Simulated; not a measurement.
# GaPO4 (gallium phosphate): the structure under pressure, part 3 of 4

The task, for GaPO4 (gallium phosphate): follow the structure under pressure.

DFT PBEsol, scalar-relativistic, plane waves, PAW. Earlier steps stand in the parts before.

## 4. Relaxing cell and atoms: 10 GPa

It takes the final geometry of step 3.

Contents of input.yaml:

```yaml
crystal:
  lattice:
    - [4.7035298275, 0.0, 0.0]
    - [-2.3517649138, 4.0733763181, 0.0]
    - [0.0, 0.0, 10.9040583997]
  atoms:
    - { symbol: Ga, position: [0.4451922677, 0.0, 0.3333333333] }
    - { symbol: Ga, position: [0.0, 0.4451922677, 0.6666666667] }
    - { symbol: Ga, position: [0.5548077323, 0.5548077323, 0.0] }
    - { symbol: P, position: [0.4397396588, 0.0, 0.8333333333] }
    - { symbol: P, position: [0.0, 0.4397396588, 0.1666666667] }
    - { symbol: P, position: [0.5602603412, 0.5602603412, 0.5] }
    - { symbol: O, position: [0.4012336019, 0.3405320213, 0.3870195828] }
    - { symbol: O, position: [0.6594679787, 0.0607015806, 0.7203529162] }
    - { symbol: O, position: [0.9392984194, 0.5987663981, 0.0536862495] }
    - { symbol: O, position: [0.3405320213, 0.4012336019, 0.6129804172] }
    - { symbol: O, position: [0.0607015806, 0.6594679787, 0.2796470838] }
    - { symbol: O, position: [0.5987663981, 0.9392984194, 0.9463137505] }
    - { symbol: O, position: [0.3906919959, 0.2916224141, 0.8648310217] }
    - { symbol: O, position: [0.7083775859, 0.0990695818, 0.198164355] }
    - { symbol: O, position: [0.9009304182, 0.6093080041, 0.5314976883] }
    - { symbol: O, position: [0.2916224141, 0.3906919959, 0.1351689783] }
    - { symbol: O, position: [0.0990695818, 0.7083775859, 0.801835645] }
    - { symbol: O, position: [0.6093080041, 0.9009304182, 0.4685023117] }
scf:
  occupations: { method: fixed }
output:
  forces: true
  stress: true
  eigenvalues: true
hamiltonian:
  xc: pbesol
kpoints:
  mp_grid: { grid: [4, 4, 2] }
basis:
  ecutwfc: 600
relax:
  f_tol: 0.004
  max_steps: 80
  cell: { stress_tol: 0.05, p_target: 10.0 }
```

Command:

```
dft run input.yaml --threads 8 --pin off --max-ram 16384MiB --backend cpu --events-out ev --progress --plain --runs-dir out
```

Standard output:

```text
Warning: RAYON_NUM_THREADS=8 ignored (pool sized by the plan → 8); use --threads N
[... 8 set-up lines as earlier in the session ...]
Crystal: 18 atoms, lattice volume = 208.914 Å³
Basis set: ecut = 600 eV, 6979 PW (Γ), exchange–correlation on 80×80×180 points (8 copies of the dense FFT grid, shifted against one another)
Bands: 81, of which v1, the nominal top of the filled ones, is band 63 counted from 1 (62 counted from 0)
[... 1 set-up line as earlier in the session ...]
Space group: P3121 (ITA 152), of the structure as read, at distance tolerance 5.9e-5 Å
k-points: 8 of 32 (time reversal used)
[... 13 set-up lines as earlier in the session ...]
SCF iter   1: F=—  HF=-20188.080115 eV  |F-HF|=—  |Δ(HF+E_count)|=         —  Δρ=1.29e-2  dr2=2.59e-1  ethr=1.77e-3  ⟨swp⟩=5.1  Hψ=2659  notcnv=0  defer=121
preconditioner: auto → Resta (q_TF=auto, 2.508 Å⁻¹)  ε∞=3.7  [insulator: Δε(μ)=4.653 eV  Ē_g=17.683 eV  n_scr=50 (ndim 8)  ℏωp=28.8 eV  f_vac=0.096  ε∞_Penn≈3.7]
SCF iter   2: F=—  HF=-20188.004999 eV  |F-HF|=—  |Δ(HF+E_count)|=   7.51e-2  Δρ=1.91e-3  dr2=4.15e-3  ethr=2.05e-4  ⟨swp⟩=3.0  Hψ=1031  notcnv=0  defer=127
SCF iter   3: F=—  HF=-20188.004976 eV  |F-HF|=—  |Δ(HF+E_count)|=   2.33e-5  Δρ=9.67e-4  dr2=1.39e-3  ethr=3.30e-6  ⟨swp⟩=2.6  Hψ=865  notcnv=0  defer=127
SCF iter   4: F=—  HF=-20188.005232 eV  |F-HF|=—  |Δ(HF+E_count)|=   2.56e-4  Δρ=1.86e-4  dr2=4.16e-5  ethr=1.10e-6  ⟨swp⟩=2.0  Hψ=861  notcnv=0  defer=126
SCF iter   5: F=—  HF=-20188.005403 eV  |F-HF|=—  |Δ(HF+E_count)|=   1.71e-4  Δρ=6.24e-5  dr2=6.00e-6  ethr=3.30e-8  ⟨swp⟩=2.0  Hψ=1006  notcnv=0  defer=126
SCF iter   6: F=—  HF=-20188.005406 eV  |F-HF|=—  |Δ(HF+E_count)|=   2.82e-6  Δρ=2.62e-5  dr2=1.08e-6  ethr=4.76e-9  ⟨swp⟩=2.0  Hψ=1021  notcnv=0  defer=126
SCF iter   7: F=-20188.005406 eV  HF=-20188.005406 eV  |F-HF|=9.80e-8  |Δ(HF+E_count)|=   7.24e-7  Δρ=5.37e-6  dr2=6.59e-8  ethr=7.94e-11  ⟨swp⟩=15.1  Hψ=4698  notcnv=0
SCF 1 converged in 7 iterations: F = -20188.005406 eV  dr2 = 6.59e-8
relax step   1: F+E_penalty+E_count = -20188.00540632 eV  Δ(F+E_penalty+E_count) = +0.000e0 eV  max|allowed force component| = 2.960e-3 eV/Å  Δτ_max = 0.0000 Å  P = +4.992 GPa  Ω = 208.914 Å³  (7 SCF iters, dr2 threshold 1.00e-7 eV, accepted)
Crystal: 18 atoms, lattice volume = 200.123 Å³
Basis set: ecut = 600 eV, 6715 PW (Γ), exchange–correlation on 80×80×180 points (8 copies of the dense FFT grid, shifted against one another)
[... 2 set-up lines as earlier in the session ...]
iter 1 solved again at ethr=6.23e-5 eV; its pass at ethr=3.10e-3 eV (dr2=7.85e-2 eV) is discarded
SCF iter   1: F=—  HF=-20187.669017 eV  |F-HF|=—  |Δ(HF+E_count)|=         —  Δρ=9.63e-3  dr2=7.87e-2  ethr=6.23e-5  ⟨swp⟩=2.2  Hψ=2928  notcnv=0  defer=127
preconditioner: auto → Resta (q_TF=auto, 2.526 Å⁻¹)  ε∞=3.7  [insulator: Δε(μ)=4.912 eV  Ē_g=17.931 eV  n_scr=50 (ndim 8)  ℏωp=29.5 eV  f_vac=0.068  ε∞_Penn≈3.7]
SCF iter   2: F=—  HF=-20187.652549 eV  |F-HF|=—  |Δ(HF+E_count)|=   1.65e-2  Δρ=4.96e-3  dr2=1.75e-2  ethr=6.23e-5  ⟨swp⟩=2.0  Hψ=944  notcnv=0  defer=127
SCF iter   3: F=—  HF=-20187.650390 eV  |F-HF|=—  |Δ(HF+E_count)|=   2.16e-3  Δρ=1.13e-3  dr2=1.94e-3  ethr=1.39e-5  ⟨swp⟩=2.6  Hψ=1003  notcnv=0  defer=127
SCF iter   4: F=—  HF=-20187.650028 eV  |F-HF|=—  |Δ(HF+E_count)|=   3.62e-4  Δρ=3.58e-4  dr2=1.76e-4  ethr=1.54e-6  ⟨swp⟩=2.0  Hψ=990  notcnv=0  defer=127
SCF iter   5: F=—  HF=-20187.650154 eV  |F-HF|=—  |Δ(HF+E_count)|=   1.27e-4  Δρ=1.59e-4  dr2=3.81e-5  ethr=1.39e-7  ⟨swp⟩=2.0  Hψ=1134  notcnv=0  defer=122
SCF iter   6: F=—  HF=-20187.650155 eV  |F-HF|=—  |Δ(HF+E_count)|=   8.80e-7  Δρ=3.65e-5  dr2=3.03e-6  ethr=3.02e-8  ⟨swp⟩=2.0  Hψ=966  notcnv=0  defer=123
SCF iter   7: F=-20187.650159 eV  HF=-20187.650159 eV  |F-HF|=2.05e-7  |Δ(HF+E_count)|=   3.74e-6  Δρ=8.75e-6  dr2=2.06e-7  ethr=1.43e-9  ⟨swp⟩=15.4  Hψ=4052  notcnv=0
SCF 2 converged in 7 iterations: F = -20187.650159 eV  dr2 = 2.06e-7
relax step   2: F+E_penalty+E_count = -20187.65015896 eV  Δ(F+E_penalty+E_count) = +3.552e-1 eV  max|allowed force component| = 1.400e-1 eV/Å  Δτ_max = 0.0482 Å  P = +8.942 GPa  Ω = 200.123 Å³  energy of the carried Pulay correction = +1.628e-3 eV  (7 SCF iters, dr2 threshold 1.80e-6 eV, accepted)
Crystal: 18 atoms, lattice volume = 194.230 Å³
Basis set: ecut = 600 eV, 6421 PW (Γ), exchange–correlation on 80×80×180 points (8 copies of the dense FFT grid, shifted against one another)
iter 1 solved again at ethr=3.96e-5 eV; its pass at ethr=3.10e-3 eV (dr2=4.99e-2 eV) is discarded
SCF iter   1: F=—  HF=-20187.346054 eV  |F-HF|=—  |Δ(HF+E_count)|=         —  Δρ=8.49e-3  dr2=4.99e-2  ethr=3.96e-5  ⟨swp⟩=2.6  Hψ=2898  notcnv=0  defer=128
preconditioner: auto → Resta (q_TF=auto, 2.538 Å⁻¹)  ε∞=3.8  [insulator: Δε(μ)=4.942 eV  Ē_g=17.981 eV  n_scr=50 (ndim 8)  ℏωp=29.9 eV  f_vac=0.055  ε∞_Penn≈3.8]
SCF iter   2: F=—  HF=-20187.336699 eV  |F-HF|=—  |Δ(HF+E_count)|=   9.36e-3  Δρ=4.47e-3  dr2=1.32e-2  ethr=3.96e-5  ⟨swp⟩=3.0  Hψ=931  notcnv=0  defer=127
SCF iter   3: F=—  HF=-20187.335009 eV  |F-HF|=—  |Δ(HF+E_count)|=   1.69e-3  Δρ=7.01e-4  dr2=7.40e-4  ethr=1.05e-5  ⟨swp⟩=2.5  Hψ=986  notcnv=0  defer=128
SCF iter   4: F=—  HF=-20187.334685 eV  |F-HF|=—  |Δ(HF+E_count)|=   3.24e-4  Δρ=2.73e-4  dr2=8.79e-5  ethr=5.87e-7  ⟨swp⟩=2.0  Hψ=1128  notcnv=0  defer=126
SCF iter   5: F=—  HF=-20187.334727 eV  |F-HF|=—  |Δ(HF+E_count)|=   4.18e-5  Δρ=1.14e-4  dr2=1.90e-5  ethr=6.98e-8  ⟨swp⟩=2.0  Hψ=1027  notcnv=0  defer=126
SCF iter   6: F=—  HF=-20187.334727 eV  |F-HF|=—  |Δ(HF+E_count)|=   8.88e-7  Δρ=2.77e-5  dr2=1.81e-6  ethr=1.51e-8  ⟨swp⟩=2.0  Hψ=969  notcnv=0  defer=126
SCF iter   7: F=-20187.334730 eV  HF=-20187.334729 eV  |F-HF|=1.09e-7  |Δ(HF+E_count)|=   2.04e-6  Δρ=6.71e-6  dr2=1.10e-7  ethr=1.43e-9  ⟨swp⟩=14.2  Hψ=3970  notcnv=0
SCF 3 converged in 7 iterations: F = -20187.334730 eV  dr2 = 1.10e-7
relax step   3: F+E_penalty+E_count = -20187.33472956 eV  Δ(F+E_penalty+E_count) = +3.154e-1 eV  max|allowed force component| = 1.563e-1 eV/Å  Δτ_max = 0.0457 Å  P = +11.117 GPa  Ω = 194.230 Å³  energy of the carried Pulay correction = +2.775e-3 eV  (7 SCF iters, dr2 threshold 1.80e-6 eV, accepted)
[... 11 lines left out ...]
relax step   4: F+E_penalty+E_count = -20187.21021575 eV  Δ(F+E_penalty+E_count) = +1.245e-1 eV  max|allowed force component| = 7.550e-1 eV/Å  Δτ_max = 0.0390 Å  P = +7.304 GPa  Ω = 193.207 Å³  energy of the carried Pulay correction = +2.981e-3 eV  (7 SCF iters, dr2 threshold 1.80e-6 eV, rejected (line search))
[... 16 lines left out ...]
relax step   5: F+E_penalty+E_count = -20187.31379609 eV  Δ(F+E_penalty+E_count) = +2.093e-2 eV  max|allowed force component| = 4.648e-2 eV/Å  Δτ_max = 0.0186 Å  P = +10.067 GPa  Ω = 193.661 Å³  energy of the carried Pulay correction = +2.883e-3 eV  (11 SCF iters, accepted)
[... 10 lines left out ...]
relax step   6: F+E_penalty+E_count = -20187.29657796 eV  Δ(F+E_penalty+E_count) = +1.722e-2 eV  max|allowed force component| = 1.260e-2 eV/Å  Δτ_max = 0.0105 Å  P = +9.980 GPa  Ω = 193.371 Å³  energy of the carried Pulay correction = +2.941e-3 eV  (6 SCF iters, dr2 threshold 1.35e-7 eV, accepted)
[... 10 lines left out ...]
relax step   7: F+E_penalty+E_count = -20187.29417493 eV  Δ(F+E_penalty+E_count) = +2.403e-3 eV  max|allowed force component| = 1.395e-2 eV/Å  Δτ_max = 0.0032 Å  P = +10.017 GPa  Ω = 193.332 Å³  energy of the carried Pulay correction = +2.948e-3 eV  (6 SCF iters, dr2 threshold 1.24e-8 eV, accepted)
[... 9 lines left out ...]
relax step   8: F+E_penalty+E_count = -20187.29566623 eV  Δ(F+E_penalty+E_count) = -1.491e-3 eV  max|allowed force component| = 1.415e-3 eV/Å  Δτ_max = 0.0009 Å  P = +10.001 GPa  Ω = 193.355 Å³  energy of the carried Pulay correction = +2.943e-3 eV  (5 SCF iters, dr2 threshold 1.22e-8 eV, accepted)
[... 1 set-up line as earlier in the session ...]
iter 1 solved again at ethr=5.73e-8 eV; its pass at ethr=3.10e-3 eV (dr2=7.22e-5 eV) is discarded
SCF iter   1: F=—  HF=-20187.293044 eV  |F-HF|=—  |Δ(HF+E_count)|=         —  Δρ=9.66e-5  dr2=1.45e-6  ethr=5.73e-8  ⟨swp⟩=4.2  Hψ=4590  notcnv=0  defer=127
preconditioner: auto → Resta (q_TF=auto, 2.540 Å⁻¹)  ε∞=3.8  [insulator: Δε(μ)=4.845 eV  Ē_g=17.911 eV  n_scr=50 (ndim 8)  ℏωp=30.0 eV  f_vac=0.052  ε∞_Penn≈3.8]
SCF iter   2: F=—  HF=-20187.293150 eV  |F-HF|=—  |Δ(HF+E_count)|=   1.05e-4  Δρ=5.08e-5  dr2=4.64e-7  ethr=1.15e-9  ⟨swp⟩=2.0  Hψ=1036  notcnv=0  defer=127
SCF iter   3: F=—  HF=-20187.293151 eV  |F-HF|=—  |Δ(HF+E_count)|=   1.35e-6  Δρ=7.06e-6  dr2=3.15e-8  ethr=3.68e-10  ⟨swp⟩=2.0  Hψ=941  notcnv=0  defer=127
SCF iter   4: F=—  HF=-20187.293151 eV  |F-HF|=—  |Δ(HF+E_count)|=   1.65e-8  Δρ=6.99e-7  dr2=4.99e-10  ethr=2.50e-11  ⟨swp⟩=2.0  Hψ=1045  notcnv=0  defer=127
SCF iter   5: F=-20187.293151 eV  HF=-20187.293151 eV  |F-HF|=9.46e-11  |Δ(HF+E_count)|=  3.27e-10  Δρ=3.38e-7  dr2=8.14e-11  ethr=1.00e-12  ⟨swp⟩=16.4  Hψ=4399  notcnv=0
SCF 9 converged in 5 iterations: F = -20187.293151 eV  dr2 = 8.14e-11
relax step   9: F+E_penalty+E_count = -20187.29315100 eV  Δ(F+E_penalty+E_count) = +2.515e-3 eV  max|allowed force component| = 1.371e-3 eV/Å  Δτ_max = 0.0000 Å  P = +9.993 GPa  Ω = 193.355 Å³  stress off target by 8.68e-3 GPa  SCF on the basis re-selected at this cell (its energy is not comparable with the rows above)  (5 SCF iters)
basis re-selected at this cell: Δ(F+E_penalty+E_count) = +2.515e-3 eV, ΔP = -0.008 GPa vs the last step (what re-selecting the basis moved, of the pressure what is left beyond the Pulay correction that the steps carried, after the strain that the cell walked since its last selection, with what the two solves' SCF thresholds leave and, on support functions, any second-order correction that the steps lacked; it is no measure of the basis error at this ecutwfc). This SCF's stress stands 8.68e-3 GPa from its target on what of the cell is left free (relax.cell.stress_tol is 5.00e-2 GPa) and its largest allowed force component is 1.37e-3 eV/Å (relax.f_tol is 4.00e-3 eV/Å): within both
SCF converged after 5 iterations
Free energy (F): -20187.293151 eV
Harris-Foulkes:  -20187.293151 eV  (|F-HF|=9.46e-11)
Internal energy: -20187.293151 eV  (E = F + TS)
E sigma→0 (E₀):  -20187.293151 eV
Fermi energy:    5.383407 eV
--- Per-component energies (eV) ---
  E_band       = -369.923884
  E_kinetic    = 2715.909523
  E_local      = -11036.760687  (includes V_loc(G=0)·N_el)
  E_nonlocal   = 1980.977369
  E_hartree    = 4597.689768
  E_xc         = -1267.158454
  E_vxc        = -1484.868711  (∫ρ·V_xc dr)
  E_paw        = -9374.327627  (= ΣΔE_a)
  E_vpaw       = -1740.568966  (= ΣTr[D̂ρ^β])
  E_aug_tail   = 0.007430  (compensation charges beyond the density's cutoff)
  E_ewald      = -7806.781149
  E_core_change = 3.150677  (= ΣΔE_core)
  E_smearing   = -0.000000  (= −TS)
  E_closure    = -0.000000  (closes the sum)
  Σ components = -20187.293151   (vs F -20187.293151, Δ=0.00e0)
--- Forces (eV/Å), atoms counted from 1 ---
  atom   1  Ga    -0.00001363    -0.00000000     0.00000000
  atom   2  Ga     0.00000682    -0.00001180    -0.00000000
  atom   3  Ga     0.00000682     0.00001180     0.00000000
  atom   4  P     -0.00137135    -0.00000000     0.00000000
  atom   5  P      0.00068568    -0.00118763     0.00000000
  atom   6  P      0.00068568     0.00118763    -0.00000000
  atom   7  O     -0.00048799    -0.00008093    -0.00007769
  atom   8  O      0.00031408    -0.00038214    -0.00007769
  atom   9  O      0.00017391     0.00046307    -0.00007769
  atom  10  O      0.00017391    -0.00046307     0.00007769
  atom  11  O     -0.00048799     0.00008093     0.00007769
  atom  12  O      0.00031408     0.00038214     0.00007769
  atom  13  O      0.00018469    -0.00013809    -0.00019552
  atom  14  O      0.00002724     0.00022900    -0.00019552
  atom  15  O     -0.00021194    -0.00009090    -0.00019552
  atom  16  O     -0.00021194     0.00009090     0.00019552
  atom  17  O      0.00018469     0.00013809     0.00019552
  atom  18  O      0.00002724    -0.00022900     0.00019552
  max |Σ_I F_I| component: 1.22e-16 eV/Å
--- Stress (GPa, compression-positive) ---
        9.991321      -0.000000      -0.000000
       -0.000000       9.991321      -0.000000
       -0.000000      -0.000000       9.996696
  P = ⅓ Tr σ = 9.9931 GPa (99.931 kbar)
--- Band table (eV; the first three rows and the last of 8) ---
  k-point 0: bands = ["-15.3570", "-15.0259", "-15.0259", "-12.8268", "-12.8268", "-12.5369", "-12.4656", "-12.4656", "-12.4248", "-12.2306", "-12.2306", "-12.0628", "-7.2077", "-7.2077", "-7.1044", "-7.1008", "-7.1008", "-7.0723", "-7.0644", "-7.0644", "-7.0172", "-7.0172", "-7.0137", "-6.9657", "-6.9438", "-6.9306", "-6.9306", "-3.5952", "-2.6939", "-2.6939", "-0.8879", "-0.8879", "-0.7127", "-0.0484", "-0.0484", "0.1004", "0.2671", "0.2671", "0.3265", "2.0403", "2.0403", "2.2501", "2.3619", "2.3619", "3.0310", "3.0560", "3.0560", "3.1311", "3.4750", "3.5438", "3.5438", "3.7589", "3.9454", "3.9454", "4.4849", "4.4849", "4.4913", "4.5195", "4.6100", "4.6100", "4.9537", "5.2842", "5.2842", "10.2287", "12.0055", "12.0055", "13.8014", "13.8014", "14.6674", "14.6990", "14.6990", "15.5700", "15.5700", "16.0209", "16.0209", "16.0305", "16.4753", "16.5281", "16.7521", "17.2299", "17.2299"]
  k-point 1: bands = ["-15.2575", "-15.2575", "-14.8851", "-12.9714", "-12.6120", "-12.6120", "-12.4608", "-12.4455", "-12.4455", "-12.2892", "-12.1213", "-12.1213", "-7.2752", "-7.1055", "-7.1051", "-7.1051", "-7.0733", "-7.0733", "-7.0622", "-7.0622", "-7.0572", "-7.0220", "-6.9948", "-6.9948", "-6.9413", "-6.9413", "-6.9284", "-3.3522", "-3.3522", "-2.0751", "-1.3207", "-0.7276", "-0.7276", "0.0134", "0.0828", "0.0828", "0.2604", "0.2604", "0.3204", "1.6408", "2.0263", "2.3077", "2.3077", "2.7606", "2.7606", "3.0298", "3.3224", "3.3224", "3.4122", "3.4122", "3.7346", "3.8054", "3.8054", "4.1500", "4.2910", "4.2910", "4.4323", "4.5184", "4.5184", "4.9804", "5.0449", "5.0449", "5.2379", "10.8523", "10.8523", "12.4895", "14.0420", "14.0803", "14.4137", "14.4137", "14.6018", "15.5739", "15.5739", "15.9966", "15.9966", "16.2905", "16.4766", "16.4766", "17.1540", "17.1540", "17.3518"]
  k-point 2: bands = ["-15.1975", "-14.9432", "-14.9240", "-12.8272", "-12.7773", "-12.5961", "-12.5459", "-12.5294", "-12.4714", "-12.3912", "-12.2915", "-12.1661", "-7.2838", "-7.2525", "-7.1483", "-7.1167", "-7.0972", "-7.0826", "-7.0670", "-7.0644", "-7.0520", "-7.0457", "-7.0255", "-6.9870", "-6.9807", "-6.9610", "-6.9288", "-3.1727", "-2.7438", "-2.3932", "-1.3173", "-0.8797", "-0.3637", "-0.2167", "0.0557", "0.1093", "0.2430", "0.5191", "0.5972", "1.7429", "1.7912", "2.0802", "2.2499", "2.3498", "2.6860", "3.0680", "3.1788", "3.3664", "3.4498", "3.6319", "3.6674", "3.8572", "4.0165", "4.0585", "4.2066", "4.3544", "4.4770", "4.5479", "4.7634", "4.8861", "5.0510", "5.2466", "5.3470", "11.2114", "12.2112", "12.4099", "13.8347", "14.1635", "14.5024", "14.5621", "14.7336", "15.1284", "15.2191", "15.8326", "16.0276", "16.1026", "16.1952", "16.4579", "16.5656", "16.8937", "16.9372"]
  k-point 7: bands = ["-14.9632", "-14.9102", "-14.8033", "-12.8261", "-12.7521", "-12.7309", "-12.6312", "-12.5902", "-12.5151", "-12.4401", "-12.3648", "-12.3201", "-7.3441", "-7.2894", "-7.2567", "-7.1200", "-7.1096", "-7.0903", "-7.0764", "-7.0728", "-7.0631", "-7.0564", "-7.0361", "-7.0165", "-6.9941", "-6.9629", "-6.9288", "-2.6712", "-2.6710", "-1.7993", "-1.7900", "-0.9903", "-0.8743", "-0.0426", "-0.0245", "0.3328", "0.3999", "0.6860", "0.8696", "1.7125", "1.7603", "2.0317", "2.1182", "2.2464", "2.3140", "2.9935", "3.0063", "3.2772", "3.3200", "3.5744", "3.6836", "3.8686", "3.9920", "4.0096", "4.3824", "4.4892", "4.6889", "4.8380", "5.0038", "5.1238", "5.1413", "5.2161", "5.3391", "12.2074", "12.3569", "12.4916", "13.8635", "14.1702", "14.3646", "14.6258", "14.7770", "14.9365", "15.4685", "15.4960", "15.6763", "15.8815", "16.2348", "16.4088", "16.6686", "16.7599", "16.8965"]
--- Relaxed structure (8 steps of the walk, 7 accepted, 1 SCFs on fresh bases) ---
  F+E_penalty+E_count = -20187.29315100 eV   max|allowed force component| = 1.371e-3 eV/Å   (the final SCF, on the basis selected at the relaxed cell)
  cell:  # Å, volume = 193.3552 Å³
    - [4.5520116111609745, 2.793746722663015e-11, -4.47820121769508e-33]
    - [-2.276005805604682, 3.9421576935731673, 9.29043882309975e-33]
    - [-1.0381685541407764e-32, 1.8875791893468666e-32, 10.775029514291631]
  atoms:
    - { symbol: Ga, position: [0.43728322534338615, -2.506372773750111e-19, 0.33333333333333337] }
    - { symbol: Ga, position: [-8.326672684688674e-17, 0.43728322534338615, 0.6666666666666667] }
    - { symbol: Ga, position: [0.5627167746566137, 0.5627167746566135, 1.3809870558981437e-20] }
    - { symbol: P, position: [0.4257053830259085, -5.10020328096404e-19, 0.8333333333333334] }
    - { symbol: P, position: [-1.8902192177357438e-35, 0.4257053830259083, 0.16666666666666669] }
    - { symbol: P, position: [0.5742946169740916, 0.5742946169740916, 0.5] }
    - { symbol: O, position: [0.39842344917067085, 0.3558463139236888, 0.3851931074824775] }
    - { symbol: O, position: [0.6441536860763111, 0.04257713524698194, 0.7185264408158109] }
    - { symbol: O, position: [0.9574228647530179, 0.6015765508293289, 0.05185977414914414] }
    - { symbol: O, position: [0.3558463139236888, 0.3984234491706708, 0.6148068925175226] }
    - { symbol: O, position: [0.04257713524698192, 0.6441536860763111, 0.28147355918418926] }
    - { symbol: O, position: [0.6015765508293291, 0.957422864753018, 0.9481402258508562] }
    - { symbol: O, position: [0.3732175217076329, 0.301172901756706, 0.8620342180376147] }
    - { symbol: O, position: [0.698827098243294, 0.0720446199509269, 0.195367551370948] }
    - { symbol: O, position: [0.927955380049073, 0.6267824782923667, 0.5287008847042813] }
    - { symbol: O, position: [0.30117290175670614, 0.373217521707633, 0.13796578196238535] }
    - { symbol: O, position: [0.07204461995092687, 0.6988270982432937, 0.8046324486290521] }
    - { symbol: O, position: [0.6267824782923669, 0.927955380049073, 0.47129911529571883] }
```

Run time: 29 s. Hardware: 8 threads of Arm Neoverse V2, shared host; peak memory 1.1 GiB.

Relaxation path:

```
step  E - E(step 1) (eV/cell)  largest force component (eV/Å)  pressure (GPa)  volume (Å³)
   1                   0.0000                          0.0030            4.99       208.91
   2                   0.3552                          0.1400            8.94       200.12
   3                   0.6707                          0.1563           11.12       194.23
   4                   0.7952                          0.7550            7.30       193.21
   5                   0.6916                          0.0465           10.07       193.66
   6                   0.7088                          0.0126            9.98       193.37
   7                   0.7112                          0.0140           10.02       193.33
   8                   0.7097                          0.0014           10.00       193.36
   9                   0.7123                          0.0014            9.99       193.36
```

Step 1 is the start. Step 9 repeats the geometry before it on a plane-wave basis chosen anew for that cell, so its energy need not be comparable with the rows above. Step 4 was tried and not accepted.

«Before» is this run's own start.

|  | before | after | change |
| --- | --- | --- | --- |
| a (Å) | 4.704 | 4.552 | -3.2 % |
| b (Å) | 4.704 | 4.552 | -3.2 % |
| c (Å) | 10.904 | 10.775 | -1.2 % |
| volume (Å³/atom) | 11.61 | 10.74 | -7.4 % |
| shortest distance (Å) | 1.539 | 1.536 | -0.2 % |
| space group (0.01 Å) | P3_121 | P3_121 | same |

The run keeps the 6 symmetry operations of the start, so it could not have lowered the symmetry.

(Part 3 of 4 ends here.)
